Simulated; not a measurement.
# BRu3: what a guessed cell relaxes into, part 2 of 2

Aim: relax a trial structure of BRu3 and see where it ends.

DFT PBE, scalar-relativistic, plane waves, PAW. The steps go on from the part before.

**4. Spin check on a coarse mesh**

Contents of input.yaml:

```yaml
crystal:
  lattice:
    - [1.4170499724, -2.2793691156, 0.0]
    - [1.4170499724, 2.2793691156, 0.0]
    - [0.0, 0.0, 7.7179768904]
  atoms:
    - { symbol: B, position: [0.0, 0.0, 0.0] }
    - { symbol: Ru, position: [0.5, 0.5, 0.8033100867], spin: 1.0 }
    - { symbol: Ru, position: [0.0, 0.0, 0.5], spin: 1.0 }
    - { symbol: Ru, position: [0.5, 0.5, 0.1966899133], spin: 1.0 }
basis:
  ecutwfc: 420
kpoints:
  mp_grid: { grid: [8, 8, 2] }
hamiltonian:
  xc: pbe
scf:
  occupations: { method: gaussian, width: 0.1 }
  lower_state_search: "off"
output:
  forces: true
  stress: true
  eigenvalues: true
  populations: true
magnetization:
  spin_polarized: true
```

On the command line:

```bash
> dft run input.yaml --threads 1 --pin off --max-ram 2560MiB --backend cpu --events-out ev --progress --plain --runs-dir out
```

The program printed, shortened:

```text
[...]
SCF converged after 17 iterations
an eigenvalue changed by more than its tolerance at an iteration that met the thresholds in force, so the SCF went on 1 time: the last check found none over its tolerance
Magnetization: 1.1995 μB (26.0998 up, 24.9002 down)
Absolute magnetization: 1.2405 μB (∫|ρ↑−ρ↓|, with the PAW one-centre terms)
Spin contamination: 0.0140 ħ² per cell (⟨S²⟩ above its minimum at these occupations)
Per-site moments (μB) at R_I (Å): [(-0.004443735083388244, 0.8566206830236034), (0.15594570092937024, 0.8566206830236034), (0.7661027271639405, 1.1071268073464724), (0.15594570092937032, 0.8566206830236034)]
Free energy (F): -17790.636553 eV
[...]
E sigma→0 (E₀):  -17790.628049 eV
Entropy (-TS):   -0.017008 eV (-4.252 meV/atom)
Fermi energy:    20.402996 eV
[...]
--- Forces (eV/Å), atoms counted from 1 ---
  atom   1  B      0.00000000    -0.00000000     0.00000000
  atom   2  Ru     0.00000000     0.00000000    -0.06120851
  atom   3  Ru    -0.00000000     0.00000000     0.00000000
  atom   4  Ru    -0.00000000    -0.00000000     0.06120851
[...]
--- Stress (GPa, compression-positive) ---
        0.921999       0.000000      -0.000000
        0.000000       3.173664       0.000000
       -0.000000       0.000000      -1.271777
  P = ⅓ Tr σ = 0.9413 GPa (9.413 kbar)
--- Band table (eV; the first three rows and the last of 84) ---
[...]
--- Löwdin populations: 4 sites ---
  site symbol       q [e]    m [muB]
     0      B      3.3969    -0.0150
     1     Ru     15.7405     0.1952
     2     Ru     15.8970     0.8318
     3     Ru     15.7405     0.1952
  spilling = 0.004413 (of n_electrons = 51.000000)
```

It took 14 s on 1 thread of Intel Xeon Platinum 8259CL at 2.50GHz (Skylake/Cascade Lake), shared host; peak memory 0.41 GiB.

Site by site:

| atom | moment in the atom's sphere (μB) | Löwdin electrons |
| --- | --- | --- |
| B1 | 0.00 | 3.40 |
| Ru2 | 0.16 | 15.74 |
| Ru3 | 0.77 | 15.90 |
| Ru4 | 0.16 | 15.74 |

The Löwdin counts miss 0.23 of the 51 electrons, which the atomic orbitals do not span, so they are no charges.

The same cell is solved with trial moments on Ru. The largest site moment that stays is 0.77 μB and the cell's total 1.20 μB. The workflow keeps spin only above 0.25 μB on a site, so spin is kept from here on.

**5. Final relaxation**

The end of the coarse run is made exact in the group found at a tolerance of 0.06 Å and reduced to its primitive cell.

Contents of input.yaml:

```yaml
crystal:
  lattice:
    - [1.4170499724, -2.2793691156, 0.0]
    - [1.4170499724, 2.2793691156, 0.0]
    - [0.0, 0.0, 7.7179768904]
  atoms:
    - { symbol: B, position: [0.0, 0.0, 0.0] }
    - { symbol: Ru, position: [0.5, 0.5, 0.8033100867], spin: 0.17 }
    - { symbol: Ru, position: [0.0, 0.0, 0.5], spin: 0.84 }
    - { symbol: Ru, position: [0.5, 0.5, 0.1966899133], spin: 0.17 }
basis:
  ecutwfc: 420
kpoints:
  mp_grid: { grid: [20, 20, 6] }
hamiltonian:
  xc: pbe
scf:
  occupations: { method: gaussian, width: 0.1 }
output:
  forces: true
  stress: true
  eigenvalues: true
  populations: true
magnetization:
  spin_polarized: true
relax:
  adjacent_minimum: "off"
  f_tol: 0.01
  max_steps: 80
  cell: { stress_tol: 0.05 }
```

On the command line:

```bash
> dft run input.yaml --threads 1 --pin off --max-ram 2560MiB --backend cpu --events-out ev --progress --plain --runs-dir out
```

The program printed, shortened:

```text
Warning: RAYON_NUM_THREADS=1 ignored (pool sized by the plan → 1); use --threads N
[...]
[... 4 set-up lines as earlier in the session ...]
[...]
Crystal: 4 atoms, lattice volume = 49.858 Å³
Basis set: ecut = 420 eV, 987 PW (Γ), exchange–correlation on 36×36×108 points (8 copies of the dense FFT grid, shifted against one another)
Bands: 32, of which v1, the nominal top of the filled ones, is band 26 counted from 1 (25 counted from 0)
[... 2 set-up lines as earlier in the session ...]
Magnetic group: BNS 65.481 (UNI 579), of the structure as read, at distance tolerance 3.7e-5 Å
k-points: 444 of 2400
[...]
Starting moments: Σ|m| = 1.18 μB on 3 of 4 sites
[...]
--- Relaxed structure (4 steps of the walk, 4 accepted, 1 SCFs on fresh bases) ---
  F+E_penalty+E_count = -17790.54984593 eV   max|allowed force component| = 1.647e-3 eV/Å   (the final SCF, on the basis selected at the relaxed cell)
  cell:  # Å, volume = 50.1781 Å³
    - [1.4172284421508476, -2.302596103645005, 4.306058522139554e-33]
    - [1.4172284421508476, 2.302596103645005, -1.8961646672879256e-33]
    - [6.562755528148598e-33, -1.0500408845037759e-32, 7.688238303261388]
  atoms:
    - { symbol: B, position: [-3.6346572347112453e-35, -2.717724149386069e-35, -2.80955019140855e-20] }
    - { symbol: Ru, position: [0.5, 0.5, 0.8024596878543085] }
    - { symbol: Ru, position: [9.299873466933479e-36, -1.8414403251500188e-35, 0.5] }
    - { symbol: Ru, position: [0.5, 0.5, 0.1975403121456916] }
--- Löwdin populations: 4 sites ---
  site symbol       q [e]    m [muB]
     0      B      3.4017    -0.0138
     1     Ru     15.7402     0.2975
     2     Ru     15.8893     0.8526
     3     Ru     15.7402     0.2975
  spilling = 0.004484 (of n_electrons = 51.000000)
```

Run time: 7.7 min. Hardware: 1 thread of Intel Xeon Platinum 8259CL at 2.50GHz (Skylake/Cascade Lake), shared host; peak memory 1.1 GiB.

The steps of the relaxation:

| step | E - E(step 1) (eV/cell) | largest force component (eV/Å) | pressure (GPa) | volume (Å³) |
| --- | --- | --- | --- | --- |
| 1 | 0.0000 | 0.0894 | 1.45 | 49.86 |
| 2 | -0.0053 | 0.0194 | -0.95 | 50.40 |
| 3 | -0.0070 | 0.0003 | 0.01 | 50.18 |
| 4 | -0.0070 | 0.0016 | 0.00 | 50.18 |
| 5 | -0.0072 | 0.0016 | 0.00 | 50.18 |

Step 1 is the start. Step 5 repeats the geometry before it on a plane-wave basis chosen anew for that cell, so its energy need not be comparable with the rows above.

Lengths and angles in the start's conventional setting:

|  | before | after | change |
| --- | --- | --- | --- |
| a (Å) | 2.834 | 2.834 | 0.0 % |
| b (Å) | 4.559 | 4.605 | +1.0 % |
| c (Å) | 7.718 | 7.688 | -0.4 % |
| volume (Å³/atom) | 12.46 | 12.54 | +0.6 % |
| shortest distance (Å) | 2.077 | 2.077 | 0.0 % |
| space group (0.01 Å) | Cmmm | Cmmm | same |

Forces and stress were held to the start's 8 operations: a distortion of lower symmetry was not tested.

Per atom:

| atom | moment in the atom's sphere (μB) | Löwdin electrons |
| --- | --- | --- |
| B1 | 0.00 | 3.40 |
| Ru2 | 0.23 | 15.74 |
| Ru3 | 0.79 | 15.89 |
| Ru4 | 0.23 | 15.74 |

The Löwdin counts miss 0.23 of the 51 electrons, which the atomic orbitals do not span, so they are no charges.

**6. Summary of results**

The summary covers parts 1 to 2.

| quantity | value |
| --- | --- |
| symmetry at the end (tolerance 0.05 Å) | space group Cmmm (No. 65) |
| conventional cell | a = 2.834 Å, b = 4.605 Å, c = 7.688 Å, α = 90.00°, β = 90.00°, γ = 90.00° |
| volume | 12.54 Å³/atom |
| energy over the elements | +0.36 eV/atom |
| gap on the mesh | none (metal) |
| total moment | 1.43 μB/cell |

In words: The space group Cmmm (No. 65) is kept, at nearly the size of the first guess. With a positive formation energy it can't be a ground state. No finished test with a distortion of lower symmetry is shown, so the end may be a saddle point. Other magnetic orders were not searched.
